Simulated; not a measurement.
# In2O3: Ga on a In site, part 3 of 4

Aim: put Ga on a In site into a supercell of In2O3 (R-3c host), relax it, and see where its spin, its levels and any extra charge sit.

DFT PBE, scalar-relativistic, plane waves, PAW.

### 4 The neutral defect

The input, input.yaml:

```yaml
crystal:
  lattice:
    - [-5.487, -3.167921, 4.836667]
    - [5.487, -3.167921, 4.836667]
    - [0.0, 6.335842, 4.836667]
  atoms:
    - { symbol: Ga, position: [0.3547712817, 0.3547663214, 0.3545872381], spin: 0.2 }
    - { symbol: In, position: [0.8573671735, 0.8577853016, 0.3562170653] }
    - { symbol: In, position: [0.8577837893, 0.3563295971, 0.8572431753] }
    - { symbol: In, position: [0.3563497305, 0.8573634561, 0.8576508698] }
    - { symbol: In, position: [0.1440904593, 0.1440800163, 0.1439857684] }
    - { symbol: In, position: [0.6378340234, 0.6385444165, 0.144750446] }
    - { symbol: In, position: [0.6385468668, 0.1448527029, 0.6376887341] }
    - { symbol: In, position: [0.1448578402, 0.6378319273, 0.6384034459] }
    - { symbol: In, position: [0.6421272164, 0.6421277961, 0.6419865076] }
    - { symbol: In, position: [0.1453993312, 0.1446861458, 0.6376675223] }
    - { symbol: In, position: [0.1447185258, 0.6377694268, 0.1453042156] }
    - { symbol: In, position: [0.6378007903, 0.1454194959, 0.1446152951] }
    - { symbol: In, position: [0.8580951564, 0.8581012041, 0.8579778364] }
    - { symbol: In, position: [0.3590726816, 0.3576426893, 0.8580837802] }
    - { symbol: In, position: [0.3576871786, 0.858230571, 0.3589593831] }
    - { symbol: In, position: [0.8582358632, 0.3590577707, 0.357559477] }
    - { symbol: O, position: [0.6028752546, 0.3981925488, 0.7513470677] }
    - { symbol: O, position: [0.1022261631, 0.8994540748, 0.747163433] }
    - { symbol: O, position: [0.1093585221, 0.3952884658, 0.2593622671] }
    - { symbol: O, position: [0.6007281187, 0.897005051, 0.2487199286] }
    - { symbol: O, position: [0.7515192743, 0.602887355, 0.3980842079] }
    - { symbol: O, position: [0.2594827806, 0.1093634984, 0.3951538932] }
    - { symbol: O, position: [0.248854585, 0.6007013497, 0.8969077971] }
    - { symbol: O, position: [0.7472629281, 0.1022215809, 0.8993377936] }
    - { symbol: O, position: [0.3982017235, 0.7514783196, 0.6027797025] }
    - { symbol: O, position: [0.8970313103, 0.248864833, 0.6006186069] }
    - { symbol: O, position: [0.8994811856, 0.747287796, 0.1020901522] }
    - { symbol: O, position: [0.3952882938, 0.2594938108, 0.1092746513] }
    - { symbol: O, position: [0.3964490424, 0.5848810262, 0.2607282118], spin: 0.2 }
    - { symbol: O, position: [0.896597783, 0.104087571, 0.2516847873] }
    - { symbol: O, position: [0.899804182, 0.6011425691, 0.7475813039] }
    - { symbol: O, position: [0.3978313259, 0.1029782968, 0.753581064] }
    - { symbol: O, position: [0.2608631483, 0.396434345, 0.5847129901], spin: 0.2 }
    - { symbol: O, position: [0.7477043479, 0.8997812255, 0.601050799] }
    - { symbol: O, position: [0.7537289947, 0.3978477436, 0.1028469736] }
    - { symbol: O, position: [0.2518037092, 0.8966094422, 0.1039669282] }
    - { symbol: O, position: [0.5848660663, 0.2608605403, 0.3963079166], spin: 0.2 }
    - { symbol: O, position: [0.102996703, 0.7537445464, 0.3977075344] }
    - { symbol: O, position: [0.1041057604, 0.2517859293, 0.8964904062] }
    - { symbol: O, position: [0.6011565997, 0.7476681703, 0.8996451984] }
magnetization:
  spin_polarized: true
basis:
  ecutwfc: 420
  fft_grid_basis: typed
kpoints:
  mp_grid: { grid: [3, 3, 3] }
hamiltonian:
  xc: pbe
  pseudopotentials: { kind: paw }
scf:
  occupations: { method: gaussian, width: 0.05 }
output:
  forces: true
  stress: false
  eigenvalues: true
  bader: true
  write_density: true
  volumetric_format: npy
  populations: true
```

Command:

```bash
$ dft run input.yaml --threads 4 --pin off --max-ram 10240MiB --backend cpu --events-out ev --progress --plain --runs-dir out
```

The log of the run:

```text
Warning: RAYON_NUM_THREADS=4 ignored (pool sized by the plan → 4); use --threads N
Engine: dft, aarch64-unknown-linux-gnu
Pseudopotentials: kind: paw
Pseudopotential: Ga, paw, valence charge 13, recommended cutoff 420 eV (normal), Ga.paw
Pseudopotential: In, paw, valence charge 13, recommended cutoff 420 eV (normal), In.paw
Pseudopotential: O, paw, valence charge 6, recommended cutoff 420 eV (normal), O.paw
Functional definition: PBE
  parameter kappa = 0.804
  parameter beta = 0.06672455060314922
  exchange = pbe_x(kappa = kappa, mu = beta*pi^2/3)
  correlation = pbe_c(beta = beta)
Crystal: 40 atoms, lattice volume = 504.437 Å³
Basis set: ecut = 420 eV, 9899 PW (Γ), exchange–correlation on 108×108×108 points (8 copies of the dense FFT grid, shifted against one another)
Bands: 217, of which v1, the nominal top of the filled ones, is band 176 counted from 1 (175 counted from 0)
Symmetry: 1 space group operations
Space group: P1 (ITA 1), of the structure as read, at distance tolerance 8.0e-5 Å
Magnetic group: BNS 1.1 (UNI 1), of the structure as read, at distance tolerance 8.0e-5 Å
k-points: 14 of 27 (time reversal used)
Non-local potential: Ga, projectors of the file, l = 0: 2, l = 1: 2, l = 2: 3, l = 3: 1
Non-local potential: In, projectors of the file, l = 0: 2, l = 1: 2, l = 2: 2, l = 3: 2
Non-local potential: O, projectors of the file, l = 0: 2, l = 1: 2, l = 2: 1
PAW form: soft (Blöchl's): semilocal exchange-correlation on the pseudo side does not see the compensation charge
PAW one-centre angular grid: Ga, 590 points (default); XC on 64 Gauss nodes
PAW one-centre angular grid: In, 590 points (default); XC on 64 Gauss nodes
PAW one-centre angular grid: O, 110 points (default); XC on 64 Gauss nodes
Initial density: superposition of atomic densities (chi_scale 0.1, normalization cell, long waves kept (reshape's long-wave potential 0.08 eV rms))
Starting moments: Σ|m| = 0.8 μB on 4 of 40 sites
Initial wavefunctions: pseudopotential atomic-orbital guess
Functional: x = pbe(κ = 0.804, μ = 0.2195149727645171), c = pbe(β = 0.06672455060314922)
SCF iter   1: F=—  HF=-101375.961780 eV  |F-HF|=—  |Δ(HF+E_count)|=         —  Δρ=3.83e-2 (↑3.60e-2 ↓3.83e-2)  dr2=1.83e1  dr2_m=1.56e-1  M=0.000 μB ∫|m|=0.184 μB  β_m=0.30  ethr=3.10e-3  ⟨swp⟩=5.8  Hψ=22204  notcnv=0  defer=144
preconditioner: auto → Resta (q_TF=auto, 2.569 Å⁻¹)  ε∞=4.4  [insulator: Δε(μ)=1.346 eV  Ē_g=16.946 eV  σ=0.050 eV  W_gap=1.00  n_scr=152 (ndim 8)  ℏωp=31.0 eV  f_vac=0.000  D(μ)=0.00/eV (n_scr^D=0)  ε∞_Penn≈4.4]
spin=Collinear: Resta preconditioning applied to the charge; magnetization (m = ρ↑ − ρ↓) channel mixes plain (no charge-response kernel on spin).
SCF iter   2: F=—  HF=-101373.176188 eV  |F-HF|=—  |Δ(HF+E_count)|=    2.79e0  Δρ=2.61e-2 (↑2.46e-2 ↓2.61e-2)  dr2=8.30e0  dr2_m=8.22e-2  M=0.000 μB ∫|m|=0.144 μB  β_m=0.30  ethr=3.10e-3  ⟨swp⟩=2.0  Hψ=7126  notcnv=0  defer=1019
SCF iter   3: F=—  HF=-101371.017302 eV  |F-HF|=—  |Δ(HF+E_count)|=    2.16e0  Δρ=7.65e-3 (↑7.65e-3 ↓7.41e-3)  dr2=5.11e-1  dr2_m=4.37e-2  M=0.000 μB ∫|m|=0.113 μB  β_m=0.30  ethr=2.36e-3  ⟨swp⟩=2.0  Hψ=9411  notcnv=0  defer=1022
SCF iter   4: F=—  HF=-101370.981194 eV  |F-HF|=—  |Δ(HF+E_count)|=   3.61e-2  Δρ=3.46e-3 (↑3.46e-3 ↓3.32e-3)  dr2=1.03e-1  dr2_m=2.35e-2  M=0.000 μB ∫|m|=0.089 μB  β_m=0.30  ethr=1.45e-4  ⟨swp⟩=2.0  Hψ=9990  notcnv=0  defer=1022
SCF iter   5: F=—  HF=-101371.013781 eV  |F-HF|=—  |Δ(HF+E_count)|=   3.26e-2  Δρ=2.32e-3 (↑2.32e-3 ↓2.23e-3)  dr2=3.94e-2  dr2_m=1.28e-2  M=0.000 μB ∫|m|=0.071 μB  β_m=0.30  ethr=2.93e-5  ⟨swp⟩=1.0  Hψ=5054  notcnv=0  defer=1022
SCF iter   6: F=—  HF=-101371.042366 eV  |F-HF|=—  |Δ(HF+E_count)|=   2.86e-2  Δρ=1.38e-3 (↑1.38e-3 ↓1.30e-3)  dr2=3.65e-3  dr2_m=7.03e-3  M=0.000 μB ∫|m|=0.056 μB  β_m=0.30  ethr=1.12e-5  ⟨swp⟩=2.0  Hψ=8911  notcnv=0  defer=1022
SCF iter   7: F=—  HF=-101371.043712 eV  |F-HF|=—  |Δ(HF+E_count)|=   1.35e-3  Δρ=9.88e-4 (↑9.88e-4 ↓8.96e-4)  dr2=6.80e-4  dr2_m=3.92e-3  M=0.000 μB ∫|m|=0.045 μB  β_m=0.30  ethr=1.04e-6  ⟨swp⟩=2.5  Hψ=10561  notcnv=0  defer=1022
Mixer restart at iter 7: flushing history
spin-set hold released at iteration 7 (site moments contracting): the magnetisation degrees of freedom join the quasi-Newton model from the next iteration; the mixer history was flushed
SCF iter   8: F=—  HF=-101371.044500 eV  |F-HF|=—  |Δ(HF+E_count)|=   7.87e-4  Δρ=7.22e-4 (↑7.22e-4 ↓6.94e-4)  dr2=3.90e-4  dr2_m=2.21e-3  M=0.000 μB ∫|m|=0.036 μB  β_m=0.65  ethr=1.93e-7  ⟨swp⟩=1.8  Hψ=7561  notcnv=0  defer=1022
SCF iter   9: F=—  HF=-101371.045808 eV  |F-HF|=—  |Δ(HF+E_count)|=   1.31e-3  Δρ=1.36e-4 (↑1.36e-4 ↓5.31e-5)  dr2=8.61e-5  dr2_m=2.84e-5  M=0.000 μB ∫|m|=0.007 μB  β_m=0.67  ethr=1.11e-7  ⟨swp⟩=2.0  Hψ=9982  notcnv=0  defer=1022
SCF iter  10: F=—  HF=-101371.046526 eV  |F-HF|=—  |Δ(HF+E_count)|=   7.18e-4  Δρ=6.27e-5 (↑2.91e-5 ↓6.27e-5)  dr2=2.50e-5  dr2_m=5.87e-6  M=0.000 μB ∫|m|=0.003 μB  β_m=0.74  ethr=2.45e-8  ⟨swp⟩=2.0  Hψ=10361  notcnv=0  defer=1022
SCF iter  11: F=—  HF=-101371.046537 eV  |F-HF|=—  |Δ(HF+E_count)|=   1.12e-5  Δρ=2.06e-5 (↑2.06e-5 ↓1.64e-5)  dr2=5.45e-6  dr2_m=4.92e-7  M=0.000 μB ∫|m|=0.001 μB  β_m=0.70  ethr=7.11e-9  ⟨swp⟩=2.0  Hψ=8755  notcnv=0  defer=1022
SCF iter  12: F=—  HF=-101371.046539 eV  |F-HF|=—  |Δ(HF+E_count)|=   1.63e-6  Δρ=6.22e-6 (↑5.78e-6 ↓6.22e-6)  dr2=7.56e-7  dr2_m=3.43e-9  M=0.000 μB ∫|m|=0.000 μB  β_m=0.70  ethr=1.55e-9  ⟨swp⟩=2.0  Hψ=9949  notcnv=0  defer=1022
SCF iter  13: F=—  HF=-101371.046539 eV  |F-HF|=—  |Δ(HF+E_count)|=   3.62e-7  Δρ=2.69e-6 (↑2.69e-6 ↓2.35e-6)  dr2=1.27e-7  dr2_m=8.40e-9  M=0.000 μB ∫|m|=0.000 μB  β_m=0.85  ethr=2.15e-10  ⟨swp⟩=2.0  Hψ=8679  notcnv=0  defer=1022
SCF iter  14: F=—  HF=-101371.046539 eV  |F-HF|=—  |Δ(HF+E_count)|=   1.05e-7  Δρ=2.49e-6 (↑2.37e-6 ↓2.49e-6)  dr2=1.03e-7  dr2_m=1.80e-9  M=0.000 μB ∫|m|=0.000 μB  β_m=0.71  ethr=2.84e-11  ⟨swp⟩=11.7  Hψ=29339  notcnv=0
SCF iter  15: F=-101371.046539 eV  HF=-101371.046539 eV  |F-HF|=6.98e-10  |Δ(HF+E_count)|=   6.82e-9  Δρ=3.06e-7 (↑3.06e-7 ↓2.07e-7)  dr2=8.20e-10  dr2_m=1.36e-10  M=0.000 μB ∫|m|=0.000 μB  ethr=2.84e-11  ⟨swp⟩=3.0  Hψ=15408  notcnv=0
SCF 1 converged in 15 iterations: F = -101371.046539 eV  dr2 = 8.20e-10
WARN: the starting moments were not kept: the SCF closed with an absolute magnetisation of 1.9e-5 μB, where they sum to 0.8 μB in size (4 sites). That is at most 0.1 of that sum. Measured as dr2_m measures the in/out step, that magnetisation stands 3.6e-11 eV from none, at or under the dr2_threshold of 1.0e-7 eV: it is no larger than a step whose dr2_m would equal this threshold. The system may hold no moment; this SCF shows only that its start led to no more than that. To try another start: raise the starting moments (crystal.atoms[].spin, magnetization.per_species, magnetization.initial_magnetization, or on a non-collinear deck that types none of these the spinor_matrix: blocks that start its atoms; where the total moment is fixed, keep their sum and leave initial_magnetization as it is; typed ones take the place of any that the run laid by itself, positive ones on a crystal's lanthanoids without a Hubbard term where scf.initial_density.shell_occupations: [] is typed) or, if the notice of its spin-set hold's release reads "site moments contracting" or "site moments show no strong build", lengthen the hold (scf.mixing.spin_hold: { on: { confirm: 4 } }). Each may lead to a state that holds a moment. A second SCF, from the converged charge density, with the starting moments and any scf.initial_density.shell_occupations laid on it anew, would have followed, and was not run: the deck does not ask for one (magnetization.retry_lost_moments is false, the default). To let it run, set magnetization.retry_lost_moments: true and run the deck again, where that key's refused combinations let it; where memory then withholds it, that run's warning says so.
SCF converged after 15 iterations
Magnetization: 0.0000 μB (176.0000 up, 176.0000 down)
Absolute magnetization: 0.0000 μB (∫|ρ↑−ρ↓|, with the PAW one-centre terms)
Spin contamination: 0.0000 ħ² per cell (⟨S²⟩ above its minimum at these occupations)
Per-site moments (μB) at R_I (Å): [(2.224349775454852e-7, 0.817618563665679), (6.866075769495591e-9, 0.8750205928303771), (6.567449833224343e-9, 0.874975727796568), (6.601873012713048e-9, 0.8750032213250577), (8.843486469589777e-9, 0.8837555008101377), (1.675295516026216e-8, 0.8745911179104164), (1.659976978871289e-8, 0.8746256703805335), (1.6950871219013153e-8, 0.8745856318880202), (1.3517827082938884e-9, 0.8746184458720113), (1.1100533263904134e-8, 0.874001235225047), (1.1211904711939412e-8, 0.8738930578754778), (1.1165278958796635e-8, 0.8739959926758766), (9.498554508851638e-9, 0.8781633179495567), (5.08832081062192e-9, 0.8720189990929078), (5.049166168690175e-9, 0.8720686976284816), (4.816312099843632e-9, 0.8720616974621239), (2.0081092120716707e-7, 0.8720189990929078), (-3.1459123447737824e-8, 0.8782000948118176), (2.645912016863979e-7, 0.8738930578754778), (2.4066414290563204e-7, 0.8727943241270357), (2.0078713118940052e-7, 0.8720616974621239), (2.584658111503255e-7, 0.874001235225047), (2.4345216249063153e-7, 0.8728496453753142), (-3.188628281680187e-8, 0.8781938714727783), (2.0124575327723556e-7, 0.8720686976284816), (2.457880091623136e-7, 0.8728051088697455), (-2.9737330891441035e-8, 0.8781633179495567), (2.639638690146196e-7, 0.8739959926758766), (-2.0348930987696204e-6, 0.817618563665679), (1.2734762615903203e-7, 0.876245072023688), (1.4194950927728102e-7, 0.8763726663727205), (2.150730217895825e-7, 0.8746256703805335), (-2.0427252110305847e-6, 0.81769722950077), (1.395640237577231e-7, 0.8763741873946834), (2.144157867187124e-7, 0.8745911179104164), (1.248177601438512e-7, 0.8763104408744481), (-2.034797112210432e-6, 0.8176356232490677), (2.1060067523845188e-7, 0.8745856318880202), (1.2549041481180446e-7, 0.8763262602896721), (1.4049213916763797e-7, 0.8764567603659076)]
Free energy (F): -101371.046539 eV
Harris-Foulkes:  -101371.046539 eV  (|F-HF|=6.98e-10)
Internal energy: -101371.046539 eV  (E = F + TS)
E sigma→0 (E₀):  -101371.046539 eV
Fermi energy:    9.417463 eV
--- Per-component energies (eV) ---
  E_band       = 84.020057
  E_kinetic    = 8005.447585
  E_local      = -24400.565187  (includes V_loc(G=0)·N_el)
  E_nonlocal   = 7159.511579
  E_hartree    = 9538.116980
  E_xc         = -5045.424126
  E_vxc        = -3783.246028  (∫ρ·V_xc dr)
  E_paw        = -68208.682030  (= ΣΔE_a)
  E_vpaw       = -5973.419231  (= ΣTr[D̂ρ^β])
  E_aug_tail   = 0.057989  (compensation charges beyond the density's cutoff)
  E_ewald      = -28419.509329
  E_smearing   = -0.000000  (= −TS)
  E_closure    = 0.000000  (closes the sum)
  Σ components = -101371.046539   (vs F -101371.046539, Δ=0.00e0)
--- Forces (eV/Å), atoms counted from 1 ---
  atom   1  Ga     0.00074230     0.00372097     0.03427785
  atom   2  In    -0.00305032    -0.00101829     0.00032769
  atom   3  In     0.00017962     0.00129498     0.00109827
  atom   4  In     0.00128796     0.00232530     0.00049963
  atom   5  In    -0.00036035    -0.00172030    -0.03211499
  atom   6  In     0.00091183    -0.00099978    -0.00588851
  atom   7  In     0.00215489    -0.00103029    -0.00363102
  atom   8  In    -0.00461917     0.00272607    -0.00447403
  atom   9  In    -0.00208943     0.00272252     0.00515695
  atom  10  In    -0.00017968     0.00845049     0.00318771
  atom  11  In     0.01194198    -0.00907496     0.00124514
  atom  12  In    -0.00931999    -0.00789195    -0.00124264
  atom  13  In    -0.00105159     0.00083744     0.00718533
  atom  14  In     0.00742430    -0.00431171    -0.00497113
  atom  15  In    -0.00592800    -0.00227018    -0.00809522
  atom  16  In     0.00308530     0.00588253    -0.00637549
  atom  17  O      0.00316939    -0.00130870     0.00011624
  atom  18  O     -0.00005727    -0.00351781     0.00355034
  atom  19  O     -0.00344926     0.00099077     0.00142612
  atom  20  O      0.00061746     0.00402650    -0.00020363
  atom  21  O     -0.00176679     0.00355221    -0.00160183
  atom  22  O      0.00072830    -0.00106710     0.00222824
  atom  23  O     -0.00363026    -0.00274650    -0.00168964
  atom  24  O      0.00327693     0.00246738     0.00481549
  atom  25  O     -0.00179997    -0.00538242    -0.00145799
  atom  26  O      0.00357861    -0.00249990    -0.00370678
  atom  27  O     -0.00239693     0.00351819     0.00433582
  atom  28  O      0.00142564    -0.00004584     0.00086434
  atom  29  O     -0.00758819     0.00498682    -0.00154308
  atom  30  O     -0.00158703    -0.00410310     0.00285753
  atom  31  O      0.00126983    -0.00034328    -0.00331638
  atom  32  O     -0.00111140    -0.00242662     0.00354588
  atom  33  O      0.00061234    -0.00795622    -0.00177416
  atom  34  O      0.00032606    -0.00214169    -0.00353732
  atom  35  O      0.00127254     0.00292604     0.00416012
  atom  36  O      0.00344988     0.00004524     0.00197876
  atom  37  O      0.00601630     0.00425841    -0.00056704
  atom  38  O     -0.00152895     0.00165509     0.00293690
  atom  39  O     -0.00187028     0.00438326     0.00122209
  atom  40  O     -0.00008664     0.00108637    -0.00082429
  max |Σ_I F_I| component: 1.28e-6 eV/Å
--- Band table (eV; the first three rows and the last of 28) ---
[... 4 lines left out ...]
--- Löwdin populations: 40 sites ---
  site symbol       q [e]    m [muB]
     0     Ga     12.0326     0.0000
     1     In     11.8244    -0.0000
     2     In     11.8244    -0.0000
     3     In     11.8244    -0.0000
     4     In     11.8168    -0.0000
     5     In     11.8223     0.0000
     6     In     11.8223     0.0000
     7     In     11.8223     0.0000
     8     In     11.8161    -0.0000
     9     In     11.8204     0.0000
    10     In     11.8204     0.0000
    11     In     11.8204     0.0000
    12     In     11.8251    -0.0000
    13     In     11.8278     0.0000
    14     In     11.8278     0.0000
    15     In     11.8278     0.0000
    16      O      6.7385     0.0000
    17      O      6.7400    -0.0000
    18      O      6.7167     0.0000
    19      O      6.7390     0.0000
    20      O      6.7385     0.0000
    21      O      6.7167     0.0000
    22      O      6.7390     0.0000
    23      O      6.7400    -0.0000
    24      O      6.7385     0.0000
    25      O      6.7390     0.0000
    26      O      6.7400    -0.0000
    27      O      6.7167     0.0000
    28      O      6.7063    -0.0000
    29      O      6.7401     0.0000
    30      O      6.7389     0.0000
    31      O      6.7391     0.0000
    32      O      6.7063    -0.0000
    33      O      6.7389     0.0000
    34      O      6.7391     0.0000
    35      O      6.7401     0.0000
    36      O      6.7063    -0.0000
    37      O      6.7391     0.0000
    38      O      6.7401     0.0000
    39      O      6.7389     0.0000
  spilling = 0.002979 (of n_electrons = 352.000000)
--- Bader charges: 40 sites ---
  site symbol  charge [e]  shift [e]    m [muB]
     0     Ga      1.8697     0.0086     0.0000
     1     In      1.8516     0.0012     0.0000
     2     In      1.8517     0.0012     0.0000
     3     In      1.8517     0.0012     0.0000
     4     In      1.8483     0.0009     0.0000
     5     In      1.8460     0.0009     0.0000
     6     In      1.8459     0.0009     0.0000
     7     In      1.8459     0.0009     0.0000
     8     In      1.8549     0.0012     0.0000
     9     In      1.8462     0.0010     0.0000
    10     In      1.8463     0.0010     0.0000
    11     In      1.8462     0.0010     0.0000
    12     In      1.8479     0.0009     0.0000
    13     In      1.8423     0.0012     0.0000
    14     In      1.8423     0.0012     0.0000
    15     In      1.8423     0.0012     0.0000
    16      O     -1.2290     0.0010     0.0000
    17      O     -1.2312     0.0006     0.0000
    18      O     -1.2337     0.0017     0.0000
    19      O     -1.2316     0.0007     0.0000
    20      O     -1.2290     0.0010     0.0000
    21      O     -1.2337     0.0017     0.0000
    22      O     -1.2316     0.0007     0.0000
    23      O     -1.2312     0.0006     0.0000
    24      O     -1.2290     0.0010     0.0000
    25      O     -1.2316     0.0007     0.0000
    26      O     -1.2312     0.0006     0.0000
    27      O     -1.2337     0.0017     0.0000
    28      O     -1.2386     0.0020     0.0000
    29      O     -1.2341     0.0006     0.0000
    30      O     -1.2307     0.0006     0.0000
    31      O     -1.2309     0.0009     0.0000
    32      O     -1.2385     0.0020     0.0000
    33      O     -1.2307     0.0006     0.0000
    34      O     -1.2309     0.0009     0.0000
    35      O     -1.2341     0.0006     0.0000
    36      O     -1.2386     0.0020     0.0000
    37      O     -1.2309     0.0009     0.0000
    38      O     -1.2342     0.0006     0.0000
    39      O     -1.2307     0.0006     0.0000
  estimated error of the sums over rays = 3.3e-4 e
```

Run time: 5 min. Hardware: 4 threads of Arm Neoverse V2, shared host; peak memory 3.6 GiB.

Density of the defect cell less that of the perfect one in a lattice plane of the grid's cell (edges 7.97 and 7.97 Å, at 0.355 of the third edge), which holds Ga and In.

Values in e/Å³, 12 rows by 12 columns:
```
-0.01  0.02  0.03 -0.02  0.01  0.15  0.01  0.00  0.00 -0.01 -0.03  0.02
 0.00  0.03  0.03 -0.06 -0.27  0.18  0.01  0.04  0.04 -0.01 -0.03  0.06
 0.00  0.00 -0.02 -0.06 -0.05  0.00 -0.02 -0.01  0.13  0.01  0.00  0.01
 0.00 -0.01 -0.21 -0.71 -0.04  0.00 -0.01 -0.04  0.01  0.00  0.00 -0.01
-0.01 -0.01 -0.15  0.51  0.54  0.01  0.00  0.00  0.00  0.00  0.00 -0.03
 0.00  0.00  0.03  0.28  0.18 -0.01  0.03  0.03  0.00  0.00  0.00  0.00
 0.01  0.02  0.01 -0.25 -0.70 -1.10  0.12  0.27 -0.02 -0.02 -0.02  0.07
 0.00  0.32  0.26 -0.31 14.65 -0.63  0.06  0.16  0.00 -0.04 -0.16  0.09
-0.11 -0.22  0.58  0.02 -0.32 -0.26 -0.02  0.00  0.00  0.00 -0.02  0.00
-0.04 -0.23 -0.02  0.01  0.10  0.13  0.01  0.00 -0.02  0.14  0.07  0.00
 0.00 -0.01  0.00  0.01  0.12  0.17  0.01  0.00 -0.09  0.00  0.13  0.01
 0.00  0.00  0.00  0.00  0.01  0.01  0.00  0.00 -0.02 -0.03  0.01  0.00
```
Columns run along the first of these edges and rows up along the second, over one cell in 12 and 12 even steps from the bottom left corner. Atoms in the plane (fractional): Ga at (0.35, 0.35), In at (0.86, 0.86), In at (0.36, 0.86), In at (0.86, 0.36).

(Part 3 of 4 ends here.)
